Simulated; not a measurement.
**TiAu: a line through an energy map**

One line of a two-coordinate grid on TiAu (Pm-3m, No. 221; 2 atoms in the cell): c/a of the conventional cell is varied, at volume per atom = 20.16 Å³.

Program: an electronic-structure code. Level of theory: DFT PBE, scalar-relativistic, plane waves, PAW. These are calculated values, not measurements.

### Step 1. Starting point

It takes space group Pm-3m (No. 221, cubic). Conventional cell: a = 3.264 Å, b = 3.264 Å, c = 3.264 Å, α = 90.00°, β = 90.00°, γ = 90.00°. Ti (site symmetry m-3m) has 8 Au at 2.83 Å as nearest neighbours. Around Au (site symmetry m-3m) lie 8 Ti at 2.83 Å.

Coordinates:

```
Ti Au
1.0
     3.26355    0.00000    0.00000
     0.00000    3.26355    0.00000
     0.00000    0.00000    3.26355
Ti Au
1 1
Cartesian
  1.6318 1.6318 1.6318
  0.0000 0.0000 0.0000
```

This cell was relaxed beforehand with the same method: volume 17.38 Å³/atom, gap on the mesh none (metal).

### Step 2. What is varied

The energy is mapped over volume and the cell's shape.

The axes are (1) volume per atom: 5 values from 14.60 to 20.16 Å³; (2) c/a of the conventional cell: 7 values from 0.831 to 1.449.

Nothing else is relaxed (symmetry fixes all fractional coordinates). Energies count from the relaxed crystal. Points are written as (first, second).

### Step 3. Grid point (20.16 Å³, 0.831)

Input file input.yaml:

```yaml
crystal:
  lattice:
    - [3.6477531205, 0.0, 0.0]
    - [0.0, 3.6477531205, 0.0]
    - [0.0, 0.0, 3.0301885172]
  atoms:
    - { symbol: Ti, position: [0.5, 0.5, 0.5] }
    - { symbol: Au, position: [0.0, 0.0, 0.0] }
basis:
  ecutwfc: 520.0
kpoints:
  mp_grid: { grid: [16, 16, 16] }
hamiltonian:
  xc: pbe
scf:
  occupations: { method: gaussian, width: 0.15 }
output:
  forces: true
  stress: true
  eigenvalues: true
```

Command:

```console
> dft run input.yaml --threads 1 --pin off --max-ram 2048MiB --backend cpu --events-out ev --progress --plain --runs-dir out
```

Standard output, cut to the lines that bear on the results:

```text
Warning: RAYON_NUM_THREADS=1 ignored (pool sized by the plan → 1); use --threads N
[...]
Pseudopotentials: kind: paw
Pseudopotential: Ti, paw, valence charge 12, recommended cutoff 420 eV (normal), Ti.paw
Pseudopotential: Au, paw, valence charge 19, recommended cutoff 420 eV (normal), Au.paw
Functional definition: PBE
[...]
Crystal: 2 atoms, lattice volume = 40.320 Å³
Basis set: ecut = 520 eV, 1075 PW (Γ), exchange–correlation on 60×60×48 points (8 copies of the dense FFT grid, shifted against one another)
Bands: 20, of which v1, the nominal top of the filled ones, is band 16 counted from 1 (15 counted from 0)
Symmetry: 16 space group operations
Space group: P4/mmm (ITA 123), of the structure as read, at distance tolerance 3.4e-5 Å
k-points: 405 of 4096
[...]
SCF iter   1: F=—  HF=-15649.361001 eV  |F-HF|=—  |Δ(HF+E_count)|=         —  Δρ=3.66e-3  dr2=3.96e-3  ethr=1.77e-3  ⟨swp⟩=4.0  Hψ=29617  notcnv=0
[...]
SCF iter   6: F=-15649.361243 eV  HF=-15649.361243 eV  |F-HF|=1.51e-9  |Δ(HF+E_count)|=   4.02e-8  Δρ=6.24e-6  dr2=1.17e-8  ethr=3.23e-10  ⟨swp⟩=4.3  Hψ=25774  notcnv=0
[...]
SCF converged after 6 iterations
Free energy (F): -15649.361243 eV
[...]
E sigma→0 (E₀):  -15649.340012 eV
Entropy (-TS):   -0.042461 eV (-21.231 meV/atom)
Fermi energy:    14.191847 eV
[...]
--- Forces (eV/Å), atoms counted from 1 ---
  atom   1  Ti     0.00000000    -0.00000000     0.00000000
  atom   2  Au    -0.00000000    -0.00000000     0.00000000
[...]
--- Stress (GPa, compression-positive) ---
      -14.707409       0.000000       0.000000
        0.000000     -14.707409       0.000000
        0.000000       0.000000     -14.504211
  P = ⅓ Tr σ = -14.6397 GPa (-146.397 kbar)
--- Band table (eV; the first three rows and the last of 405) ---
  k-point 0: bands = ["-91.5604", "-43.4140", "-42.9539", "-42.9539", "-42.9280", "-19.6962", "-19.6962", "-19.3502", "6.5219", "8.7477", "8.9692", "9.9442", "10.6553", "10.6553", "13.9034", "14.6783", "15.6739", "15.9817", "15.9817", "18.7809"]
[...]
```

Run time: 18 s. Hardware: 1 thread of Arm Neoverse V1, shared host; peak memory 0.59 GiB.

That is 144 meV/atom from the zero.

### Step 4. Grid point (20.16 Å³, 0.911)

Changes to input.yaml since step 3:

```diff
@@ -2,5 +2,5 @@
   lattice:
-    - [3.6477531205, 0.0, 0.0]
-    - [0.0, 3.6477531205, 0.0]
-    - [0.0, 0.0, 3.0301885172]
+    - [3.5366163482, 0.0, 0.0]
+    - [0.0, 3.5366163482, 0.0]
+    - [0.0, 0.0, 3.2236258014]
   atoms:
```

Command:

```console
> dft run input.yaml --threads 1 --pin off --max-ram 2048MiB --backend cpu --events-out ev --progress --plain --runs-dir out
```

Standard output, cut to the lines that bear on the results:

```text
Warning: RAYON_NUM_THREADS=1 ignored (pool sized by the plan → 1); use --threads N
[...]
[... 4 set-up lines as earlier in the session ...]
[...]
Crystal: 2 atoms, lattice volume = 40.320 Å³
Basis set: ecut = 520 eV, 1083 PW (Γ), exchange–correlation on 54×54×48 points (8 copies of the dense FFT grid, shifted against one another)
Bands: 20, of which v1, the nominal top of the filled ones, is band 16 counted from 1 (15 counted from 0)
[... 2 set-up lines as earlier in the session ...]
k-points: 405 of 4096
[...]
SCF iter   1: F=—  HF=-15649.359110 eV  |F-HF|=—  |Δ(HF+E_count)|=         —  Δρ=4.62e-3  dr2=4.26e-3  ethr=1.77e-3  ⟨swp⟩=4.0  Hψ=29536  notcnv=0
[...]
SCF iter   6: F=-15649.359969 eV  HF=-15649.359969 eV  |F-HF|=7.72e-9  |Δ(HF+E_count)|=   7.57e-8  Δρ=8.73e-6  dr2=2.73e-8  ethr=3.23e-10  ⟨swp⟩=4.6  Hψ=30081  notcnv=0
[...]
SCF converged after 6 iterations
Free energy (F): -15649.359969 eV
[...]
E sigma→0 (E₀):  -15649.336019 eV
Entropy (-TS):   -0.047900 eV (-23.950 meV/atom)
Fermi energy:    14.214087 eV
[...]
--- Forces (eV/Å), atoms counted from 1 ---
  atom   1  Ti     0.00000000     0.00000000     0.00000000
  atom   2  Au     0.00000000     0.00000000     0.00000000
[...]
--- Stress (GPa, compression-positive) ---
      -14.538129       0.000000       0.000000
        0.000000     -14.538129       0.000000
        0.000000       0.000000     -14.741055
  P = ⅓ Tr σ = -14.6058 GPa (-146.058 kbar)
--- Band table (eV; the first three rows and the last of 405) ---
  k-point 0: bands = ["-91.5273", "-43.4782", "-42.9234", "-42.9234", "-42.9053", "-19.7101", "-19.7101", "-19.5476", "6.5574", "8.9077", "8.9731", "10.1443", "10.4743", "10.4743", "14.1842", "14.5530", "15.6879", "15.8154", "15.8154", "19.5238"]
[...]
```

It took 19 s on 1 thread of Arm Neoverse V1, shared host; peak memory 0.59 GiB.

On the map this point reads 145 meV/atom.

### Step 5. Point (20.16 Å³, 1.000)

Changes to input.yaml since step 4:

```diff
@@ -2,5 +2,5 @@
   lattice:
-    - [3.5366163482, 0.0, 0.0]
-    - [0.0, 3.5366163482, 0.0]
-    - [0.0, 0.0, 3.2236258014]
+    - [3.4290475529, 0.0, 0.0]
+    - [0.0, 3.4290475529, 0.0]
+    - [0.0, 0.0, 3.4290475529]
   atoms:
```

Command:

```console
> dft run input.yaml --threads 1 --pin off --max-ram 2048MiB --backend cpu --events-out ev --progress --plain --runs-dir out
```

Standard output, cut to the lines that bear on the results:

```text
[...]
SCF converged after 6 iterations
Free energy (F): -15649.358037 eV
[...]
E sigma→0 (E₀):  -15649.331971 eV
Entropy (-TS):   -0.052131 eV (-26.066 meV/atom)
Fermi energy:    14.220653 eV
[...]
--- Forces (eV/Å), atoms counted from 1 ---
  atom   1  Ti     0.00000000     0.00000000     0.00000000
  atom   2  Au     0.00000000    -0.00000000    -0.00000000
[...]
--- Stress (GPa, compression-positive) ---
      -14.532643       0.000000       0.000000
        0.000000     -14.532643       0.000000
        0.000000       0.000000     -14.532643
  P = ⅓ Tr σ = -14.5326 GPa (-145.326 kbar)
--- Band table (eV; the first three rows and the last of 165) ---
  k-point 0: bands = ["-91.5194", "-43.4985", "-42.9107", "-42.9107", "-42.9107", "-19.6792", "-19.6792", "-19.6792", "6.5675", "8.9629", "8.9629", "10.3450", "10.3450", "10.3450", "14.3975", "14.3975", "15.7400", "15.7400", "15.7400", "20.3097"]
[...]
```

Run time: 7.6 s. Hardware: 1 thread of Arm Neoverse V1, shared host; peak memory 0.42 GiB.

On the map this point reads 146 meV/atom.

### Step 6. The run at (20.16 Å³, 1.097)

Changes to input.yaml since step 5:

```diff
@@ -2,5 +2,5 @@
   lattice:
-    - [3.4290475529, 0.0, 0.0]
-    - [0.0, 3.4290475529, 0.0]
-    - [0.0, 0.0, 3.4290475529]
+    - [3.3247431721, 0.0, 0.0]
+    - [0.0, 3.3247431721, 0.0]
+    - [0.0, 0.0, 3.6475757341]
   atoms:
```

Command:

```console
> dft run input.yaml --threads 1 --pin off --max-ram 2048MiB --backend cpu --events-out ev --progress --plain --runs-dir out
```

Standard output, cut to the lines that bear on the results:

```text
Warning: RAYON_NUM_THREADS=1 ignored (pool sized by the plan → 1); use --threads N
[...]
[... 4 set-up lines as earlier in the session ...]
[...]
Crystal: 2 atoms, lattice volume = 40.320 Å³
Basis set: ecut = 520 eV, 1077 PW (Γ), exchange–correlation on 50×50×60 points (8 copies of the dense FFT grid, shifted against one another)
Bands: 20, of which v1, the nominal top of the filled ones, is band 16 counted from 1 (15 counted from 0)
[... 2 set-up lines as earlier in the session ...]
k-points: 405 of 4096
[...]
SCF iter   1: F=—  HF=-15649.361629 eV  |F-HF|=—  |Δ(HF+E_count)|=         —  Δρ=3.97e-3  dr2=3.29e-3  ethr=1.77e-3  ⟨swp⟩=4.1  Hψ=29515  notcnv=0
[...]
SCF iter   6: F=-15649.362421 eV  HF=-15649.362421 eV  |F-HF|=7.35e-9  |Δ(HF+E_count)|=   2.78e-8  Δρ=7.32e-6  dr2=1.85e-8  ethr=3.23e-10  ⟨swp⟩=4.2  Hψ=25793  notcnv=0
[...]
SCF converged after 6 iterations
Free energy (F): -15649.362421 eV
[...]
E sigma→0 (E₀):  -15649.337106 eV
Entropy (-TS):   -0.050629 eV (-25.315 meV/atom)
Fermi energy:    14.204844 eV
[...]
--- Forces (eV/Å), atoms counted from 1 ---
  atom   1  Ti     0.00000000     0.00000000     0.00000000
  atom   2  Au     0.00000000     0.00000000     0.00000000
[...]
--- Stress (GPa, compression-positive) ---
      -14.941879       0.000000       0.000000
        0.000000     -14.941879       0.000000
        0.000000       0.000000     -14.198981
  P = ⅓ Tr σ = -14.6942 GPa (-146.942 kbar)
--- Band table (eV; the first three rows and the last of 405) ---
  k-point 0: bands = ["-91.5295", "-43.4807", "-42.9350", "-42.9114", "-42.9114", "-19.7433", "-19.6166", "-19.6166", "6.5590", "8.9337", "8.9546", "10.2736", "10.2736", "10.5437", "14.2166", "14.5133", "15.7328", "15.7328", "15.8364", "18.7902"]
[...]
```

It took 18 s on 1 thread of Arm Neoverse V1, shared host; peak memory 0.59 GiB.

That is 144 meV/atom from the zero.

### Step 7. Grid point (20.16 Å³, 1.204)

Changes to input.yaml since step 6:

```diff
@@ -2,5 +2,5 @@
   lattice:
-    - [3.3247431721, 0.0, 0.0]
-    - [0.0, 3.3247431721, 0.0]
-    - [0.0, 0.0, 3.6475757341]
+    - [3.2235476008, 0.0, 0.0]
+    - [0.0, 3.2235476008, 0.0]
+    - [0.0, 0.0, 3.880184247]
   atoms:
```

Command:

```console
> dft run input.yaml --threads 1 --pin off --max-ram 2048MiB --backend cpu --events-out ev --progress --plain --runs-dir out
```

Standard output, cut to the lines that bear on the results:

```text
[...]
SCF converged after 6 iterations
Free energy (F): -15649.380776 eV
[...]
E sigma→0 (E₀):  -15649.358795 eV
Entropy (-TS):   -0.043962 eV (-21.981 meV/atom)
Fermi energy:    14.158092 eV
[...]
--- Forces (eV/Å), atoms counted from 1 ---
  atom   1  Ti     0.00000000     0.00000000     0.00000000
  atom   2  Au    -0.00000000    -0.00000000     0.00000000
[...]
--- Stress (GPa, compression-positive) ---
      -15.591962       0.000000       0.000000
        0.000000     -15.591962       0.000000
        0.000000       0.000000     -14.475300
  P = ⅓ Tr σ = -15.2197 GPa (-152.197 kbar)
--- Band table (eV; the first three rows and the last of 405) ---
  k-point 0: bands = ["-91.5461", "-43.4405", "-42.9611", "-42.9178", "-42.9178", "-19.7480", "-19.5430", "-19.5430", "6.5373", "8.8800", "8.9177", "10.2701", "10.2701", "10.7434", "14.0113", "14.4979", "15.7693", "15.7693", "15.9671", "17.4550"]
[...]
```

Wall time 16 s (1 thread of Arm Neoverse V1, shared host); peak memory 0.59 GiB.

That is 135 meV/atom from the zero.

### Step 8. Point (20.16 Å³, 1.321)

Changes to input.yaml since step 7:

```diff
@@ -2,5 +2,5 @@
   lattice:
-    - [3.2235476008, 0.0, 0.0]
-    - [0.0, 3.2235476008, 0.0]
-    - [0.0, 0.0, 3.880184247]
+    - [3.1253988537, 0.0, 0.0]
+    - [0.0, 3.1253988537, 0.0]
+    - [0.0, 0.0, 4.1277142661]
   atoms:
@@ -20 +20,5 @@
   eigenvalues: true
+  write_density: true
+  write_potential: true
+  elf: true
+  volumetric_format: npy
```

Command:

```console
> dft run input.yaml --threads 1 --pin off --max-ram 2048MiB --backend cpu --events-out ev --progress --plain --runs-dir out
```

Standard output, cut to the lines that bear on the results:

```text
Warning: RAYON_NUM_THREADS=1 ignored (pool sized by the plan → 1); use --threads N
[...]
[... 4 set-up lines as earlier in the session ...]
[...]
Crystal: 2 atoms, lattice volume = 40.320 Å³
Basis set: ecut = 520 eV, 1067 PW (Γ), exchange–correlation on 48×48×64 points (8 copies of the dense FFT grid, shifted against one another)
Bands: 20, of which v1, the nominal top of the filled ones, is band 16 counted from 1 (15 counted from 0)
[... 2 set-up lines as earlier in the session ...]
k-points: 405 of 4096
[...]
SCF iter   1: F=—  HF=-15649.385757 eV  |F-HF|=—  |Δ(HF+E_count)|=         —  Δρ=3.35e-3  dr2=3.73e-3  ethr=1.77e-3  ⟨swp⟩=4.1  Hψ=29571  notcnv=0
[...]
SCF iter   6: F=-15649.385976 eV  HF=-15649.385976 eV  |F-HF|=8.51e-9  |Δ(HF+E_count)|=   7.55e-9  Δρ=6.08e-6  dr2=2.26e-8  ethr=3.23e-10  ⟨swp⟩=7.4  Hψ=44559  notcnv=0
[...]
SCF converged after 6 iterations
Free energy (F): -15649.385976 eV
[...]
E sigma→0 (E₀):  -15649.365608 eV
Entropy (-TS):   -0.040736 eV (-20.368 meV/atom)
Fermi energy:    14.108429 eV
[...]
--- Forces (eV/Å), atoms counted from 1 ---
  atom   1  Ti     0.00000000    -0.00000000    -0.00000000
  atom   2  Au    -0.00000000     0.00000000     0.00000000
[...]
--- Stress (GPa, compression-positive) ---
      -15.573712      -0.000000       0.000000
       -0.000000     -15.573712      -0.000000
        0.000000      -0.000000     -16.268556
  P = ⅓ Tr σ = -15.8053 GPa (-158.053 kbar)
--- Band table (eV; the first three rows and the last of 405) ---
  k-point 0: bands = ["-91.5491", "-43.3914", "-42.9703", "-42.9116", "-42.9116", "-19.7334", "-19.4583", "-19.4583", "6.5052", "8.8000", "8.8731", "10.3399", "10.3399", "10.9547", "13.8008", "14.3182", "15.8251", "15.8251", "16.1372", "16.2943"]
[...]
```

Wall time 23 s (1 thread of Arm Neoverse V1, shared host); peak memory 0.58 GiB.

Density in a lattice plane of the grid's cell (edges 3.13 and 4.13 Å, at 0.000 of the third edge), which holds Au.

Ten even steps from '0' (0.11 e/Å³) to '9' (14.99 e/Å³):
```
876421000000012467
654210000000001245
332100000000000123
110000000000000001
000000000000000000
000000000000000000
000000000000000000
000000000000000000
000000000000000000
000000000000000000
000000000000000000
000000000000000000
000000000000000000
000000000000000000
000000000000000000
110000000000000001
332100000000000123
654210000000001245
876421000000012467
996421000000012469
```
Columns run along the first of these edges and rows up along the second, over one cell in 18 and 20 even steps from the bottom left corner. Atoms in the plane (fractional): Au at (0.00, 0.00).

ELF in the same plane.

Ten even steps from '0' (0.20) to '9' (0.80):
```
887653200000235678
766542100000124566
555432110001123455
443221111111112234
222112222222221122
111122222222222111
112222222222222221
222222221112222222
222221111111112222
222211111111111222
222221111111112222
222222221112222222
112222222222222221
111122222222222111
222112222222221122
443221111111112234
555432110001123455
766542100000124566
887653200000235678
997653200000235679
```
Columns run along the first of these edges and rows up along the second, over one cell in 18 and 20 even steps from the bottom left corner. Atoms in the plane (fractional): Au at (0.00, 0.00).

Both are smooth fields of the valence electrons: close to the nuclei they are not physical.

That is 132 meV/atom from the zero.

### Step 9. Point (20.16 Å³, 1.449)

Input file input.yaml:

```yaml
crystal:
  lattice:
    - [3.0302889767, 0.0, 0.0]
    - [0.0, 3.0302889767, 0.0]
    - [0.0, 0.0, 4.3908887272]
  atoms:
    - { symbol: Ti, position: [0.5, 0.5, 0.5] }
    - { symbol: Au, position: [0.0, 0.0, 0.0] }
basis:
  ecutwfc: 520.0
kpoints:
  mp_grid: { grid: [16, 16, 16] }
hamiltonian:
  xc: pbe
scf:
  occupations: { method: gaussian, width: 0.15 }
output:
  forces: true
  stress: true
  eigenvalues: true
```

Command:

```console
> dft run input.yaml --threads 1 --pin off --max-ram 2048MiB --backend cpu --events-out ev --progress --plain --runs-dir out
```

Standard output, cut to the lines that bear on the results:

```text
[...]
SCF converged after 6 iterations
Free energy (F): -15649.346211 eV
[...]
E sigma→0 (E₀):  -15649.327347 eV
Entropy (-TS):   -0.037730 eV (-18.865 meV/atom)
Fermi energy:    14.052790 eV
[...]
--- Forces (eV/Å), atoms counted from 1 ---
  atom   1  Ti    -0.00000000    -0.00000000     0.00000000
  atom   2  Au    -0.00000000     0.00000000     0.00000000
[...]
--- Stress (GPa, compression-positive) ---
      -14.602561       0.000000       0.000000
        0.000000     -14.602561       0.000000
        0.000000       0.000000     -19.063795
  P = ⅓ Tr σ = -16.0896 GPa (-160.896 kbar)
--- Band table (eV; the first three rows and the last of 405) ---
  k-point 0: bands = ["-91.5312", "-43.3376", "-42.9547", "-42.8863", "-42.8863", "-19.7044", "-19.3659", "-19.3659", "6.4642", "8.6862", "8.8270", "10.4781", "10.4781", "11.1828", "13.5954", "13.9932", "15.2990", "15.8932", "15.8932", "16.3382"]
[...]
```

Wall time 17 s (1 thread of Arm Neoverse V1, shared host); peak memory 0.59 GiB.

On the map this point reads 152 meV/atom.

### Step 10. What came out

```
c/a of the conventional cell  step  energy (meV/atom)  slope (meV/atom per unit)  pressure (GPa)
                       0.831     3                144                        −21          −14.64
                       0.911     4                145                         19          −14.61
                       1.000     5                146                          0          −14.53
                       1.097     6                144                        −57          −14.69
                       1.204     7                135                        −78          −15.22
                       1.321     8                132                         44          −15.80
                       1.449     9                152                        258          −16.09
```

Energies count from the relaxed crystal. Slopes come from the forces (and the stress, where the cell changes), not from differences of energies.

In words: The lowest point of the line is at 1.321, 132 meV/atom from the zero. A fit to energies and slopes at the lowest point and its two neighbours puts the minimum at 1.2871, with a curvature of about 1100 meV/atom per (unit)². The highest point computed, at 1.449, lies 20 meV/atom above the lowest. This is one cut through a surface in two coordinates; the map's lowest point lies off it. Spin-orbit coupling is left out for Au.
